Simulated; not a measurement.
**GeAsH2+ (singlet): inputs that go wrong**

4 inputs are run for GeAsH2+ (singlet) as typed; the log has to tell whether the result can be used and what must change.

Method: the settings change from run to run; program: unnamed code, Gaussian basis.

23 further runs of the same task are left out: 9 that didn't finish, 14 set aside as unsound or not needed. Runs told in other sessions of the task aren't counted.

**1. What is computed**

The geometry is a PBE0/def2-TZVP stationary point (not a proven minimum) of the parent state, kept for this charge and spin. No spin-orbit coupling is included. The filled d shell of Ge, As may be among the frozen orbitals whatever the setting's name suggests.

4 atoms, charge 1, spin multiplicity 1.

Atoms are counted from 1 here; the program's logs count them from 0.

Bond lengths: Ge1–As2 2.468 Å, Ge1–H3 1.598 Å, As2–H4 1.531 Å. Angles: As2–Ge1–H3 89.5°, Ge1–As2–H4 93.3°.

**2. Input 1**

The input, in.yaml:

```yaml
crystal:
  periodic: [false, false, false]
  atoms:
    - {symbol: Ge, position_ang: [0.000000, -0.051545, 1.252285]}
    - {symbol: As, position_ang: [0.000000, 0.049023, -1.213340]}
    - {symbol: H, position_ang: [0.000000, 1.545262, 1.304675]}
    - {symbol: H, position_ang: [0.000000, -1.474451, -1.364821]}
basis:
  gaussian: {orbitals: def2-TZVP, point_charges: [{charge: 1.00, position_ang: [3.355, -0.483, 0.857]}]}
total_charge: 1
correlation: {active_space: {ras: {orbitals: [5, 0, 75], electrons: 10, max_holes: 2, max_particles: 2}, fixed_orbitals: true}}
accuracy: high
scf: {lower_state_search: light}
output: {forces: true}
```

Launch:

```console
$ dft run in.yaml --threads 1 --pin off --events-out ev --progress --plain --max-ram 2393MiB
```

The program printed:

```text
Functional definition: HF
  name "HF"
  cite "Fock, Z. Phys. 61, 126 (1930) doi:10.1007/BF01340294"
  parent pbe
  exchange = exact_x
  correlation = 0
1636 factors; integrals over basis functions are off by at most 4.7e-9 eV
mean field evaluation 1: about -117284.9108 eV, gradient 1.9e1 eV
mean field evaluation 2: about -117285.0668 eV, gradient 1.9e1 eV
mean field evaluation 4: about -117286.7497 eV, gradient 3.7e0 eV
mean field evaluation 8: about -117286.9187 eV, gradient 1.2e0 eV
mean field evaluation 16: about -117287.4300 eV, gradient 1.7e-1 eV
mean field evaluation 32: about -117287.3772 eV, gradient 3.4e0 eV
mean field -117287.43140782 eV, -4310.2336039609 hartree, gradient 2.9e-8 eV, S^2 0.000000; 6 other end points of the search recorded, 0 dependent functions left out
reference -117287.43140782 eV, -4310.2336039609 hartree; 33, 33 occupied and 75, 75 virtual orbitals, 1636 factors
Error: with the densities for the forces the run needs 3.56 GiB of the host's memory, and 2.33 GiB are given
refused for memory
```

It took 11 s on 1 thread of Arm Neoverse V1, shared host.

What is wrong: The program refused it for memory. The method needs more than --max-ram allows. Cure: a smaller space or basis, or more memory.

**3. Input 2**

The input, in.yaml:

```yaml
crystal:
  periodic: [false, false, false]
  atoms:
    - {symbol: Ge, position_ang: [0.000000, -0.051545, 1.252285]}
    - {symbol: As, position_ang: [0.000000, 0.049023, -1.213340]}
    - {symbol: H, position_ang: [0.000000, 1.545262, 1.304675]}
    - {symbol: H, position_ang: [0.000000, -1.474451, -1.364821]}
basis:
  gaussian: {orbitals: cc-pVDZ}
total_charge: 1
magnetization: {spin_polarized: false, initial_magnetization: 1}
correlation: {method: bccd, electrons: valence, diis_vectors: 4}
```

Same command.

The program printed:

```text
Error: a molecule whose nuclei and cores have a total charge of 67 cannot have a net charge of 1 together with 1 unpaired electrons
```

It took 0.03 s on 1 thread of Arm Neoverse V1, shared host.

Diagnosis: The run was refused. The number of unpaired electrons doesn't fit the electron count. To mend it, make charge and initial_magnetization agree.

**4. Input 3**

The input, in.yaml:

```yaml
crystal:
  periodic: [false, false, false]
  atoms:
    - {symbol: Ge, position_ang: [0.000000, -0.051545, 1.252285]}
    - {symbol: As, position_ang: [0.000000, 0.049023, -1.213340]}
    - {symbol: H, position_ang: [0.000000, 1.545262, 1.304675]}
    - {symbol: H, position_ang: [0.000000, -1.474451, -1.364821]}
basis:
  gaussian: {orbitals: cc-pVDZ}
total_charge: 1
magnetization: {spin_polarized: true, initial_magnetization: 6}
correlation: {method: ccsd, electrons: valence}
scf: {lower_state_search: off}
```

Same command.

The program printed:

```text
Functional definition: HF
  name "HF"
  cite "Fock, Z. Phys. 61, 126 (1930) doi:10.1007/BF01340294"
  parent pbe
  exchange = exact_x
  correlation = 0
these checks for a lower state are left out or cut short: stability, starts, cluster_reference, orbital_swaps, neighbouring_geometries, increment
745 factors; integrals over basis functions are off by at most 1.3e-3 eV
mean field evaluation 1: about -117281.4061 eV, gradient 8.8e0 eV
mean field evaluation 2: about -117281.4147 eV, gradient 8.8e0 eV
mean field evaluation 4: about -117282.4721 eV, gradient 1.6e0 eV
mean field evaluation 8: about -117282.5671 eV, gradient 1.9e-1 eV
mean field evaluation 16: about -117282.6003 eV, gradient 2.5e-4 eV
mean field -117282.60031331 eV, -4310.0560645122 hartree, gradient 2.4e-6 eV, S^2 12.033234; 0 other end points of the search recorded, 0 dependent functions left out
18 core orbitals not correlated: weight in the atoms' cores, before any rotation towards them, 1.000 or more for the frozen orbitals, at most 0.000 for the correlated occupied ones
reference -117282.60031331 eV, -4310.0560645122 hartree; 18, 12 occupied and 28, 34 virtual orbitals, 745 factors
second order -3.85487597 eV of doubles, -0.00000000 eV of singles
cycle   1  -4.39467218 eV  change   -5.4e-1 eV  update   7.3e-2
cycle   2  -4.67077104 eV  change   -2.8e-1 eV  update   3.3e-2
cycle   3  -4.70262812 eV  change   -3.2e-2 eV  update   1.4e-2
cycle   4  -4.70697367 eV  change   -4.3e-3 eV  update   8.2e-3
cycle   5  -4.70936881 eV  change   -2.4e-3 eV  update   6.3e-3
cycle   6  -4.71051239 eV  change   -1.1e-3 eV  update   5.0e-3
cycle   7  -4.71343071 eV  change   -2.9e-3 eV  update   3.1e-3
cycle   8  -4.71439313 eV  change   -9.6e-4 eV  update   1.6e-3
cycle   9  -4.71398204 eV  change    4.1e-4 eV  update   7.4e-4
cycle  10  -4.71435340 eV  change   -3.7e-4 eV  update   3.9e-4
cycle  11  -4.71433844 eV  change    1.5e-5 eV  update   2.0e-4
cycle  12  -4.71437397 eV  change   -3.6e-5 eV  update   9.2e-5
cycle  13  -4.71428909 eV  change    8.5e-5 eV  update   4.0e-5
cycle  14  -4.71430572 eV  change   -1.7e-5 eV  update   1.8e-5
Total energy: -117287.31461903 eV, -4310.2293120521 hartree
Checks for a lower state left out: stability, starts, cluster_reference, orbital_swaps, neighbouring_geometries, increment
```

Run time: 4.7 s. Hardware: 1 thread of Arm Neoverse V1, shared host.

Diagnosis: The run converged, which proves nothing about the input. Far too many unpaired electrons are asked for. Its energy belongs to the state of multiplicity 7, not to the singlet that was meant. Cure: set initial_magnetization to that of the wanted state.

**5. Input 4**

The input, in.yaml:

```yaml
crystal:
  periodic: [false, false, false]
  atoms:
    - {symbol: Ge, position_ang: [0.000000, -0.051545, 1.252285]}
    - {symbol: As, position_ang: [0.000000, 0.049023, -1.213340]}
    - {symbol: H, position_ang: [0.000000, 1.545262, 1.304675]}
    - {symbol: H, position_ang: [0.000000, -1.474451, -1.364821]}
basis:
  gaussian: {orbitals: cc-pVDZ}
total_charge: 1
correlation: {active_space: {ras: {orbitals: [33, 0, 31], electrons: 63, max_holes: 2, max_particles: 2}, fixed_orbitals: true}}
output: {forces: true}
```

The command is unchanged.

The program printed:

```text
Functional definition: HF
  name "HF"
  cite "Fock, Z. Phys. 61, 126 (1930) doi:10.1007/BF01340294"
  parent pbe
  exchange = exact_x
  correlation = 0
745 factors; integrals over basis functions are off by at most 1.3e-3 eV
mean field evaluation 1: about -117286.0122 eV, gradient 2.0e1 eV
mean field evaluation 2: about -117286.0155 eV, gradient 2.0e1 eV
mean field evaluation 4: about -117288.2144 eV, gradient 2.6e0 eV
mean field evaluation 8: about -117288.3982 eV, gradient 1.4e-1 eV
mean field evaluation 16: about -117289.0709 eV, gradient 2.6e0 eV
mean field evaluation 32: about -117288.3989 eV, gradient 2.3e-4 eV
mean field evaluation 64: about -117285.7050 eV, gradient 8.4e0 eV
mean field -117289.50039932 eV, -4310.3096379962 hartree, gradient 1.7e-6 eV, S^2 0.000000; 7 other end points of the search recorded, 0 dependent functions left out
reference -117289.50039932 eV, -4310.3096379962 hartree; 33, 33 occupied and 31, 31 virtual orbitals, 745 factors
Error: 63 electrons in 64 orbitals form no window around the highest filled level of the reference
```

Wall time 5.5 s (1 thread of Arm Neoverse V1, shared host).

Diagnosis: The run stopped with an error. The electron count of the restricted space is wrong. Cure: count the correlated electrons again.

**6. Summary**

```tsv
input	level	ended	cause	time
1	CISD/def2-TZVP	out of memory	the method needs more than --max-ram allows	11 s
2	BCCD on ROHF/cc-pVDZ	refused	the number of unpaired electrons doesn't fit the electron count	0.03 s
3	CCSD on UHF/cc-pVDZ	converged	far too many unpaired electrons are asked for	4.7 s
4	CISD/cc-pVDZ	stopped by an error	the electron count of the restricted space is wrong	5.5 s
```

1 out of memory, 1 refused, 1 converged, 1 stopped by an error. The input that converges on a wrong geometry or spin is the dangerous one: no error points at it, so geometry and ⟨S²⟩ have to be checked.
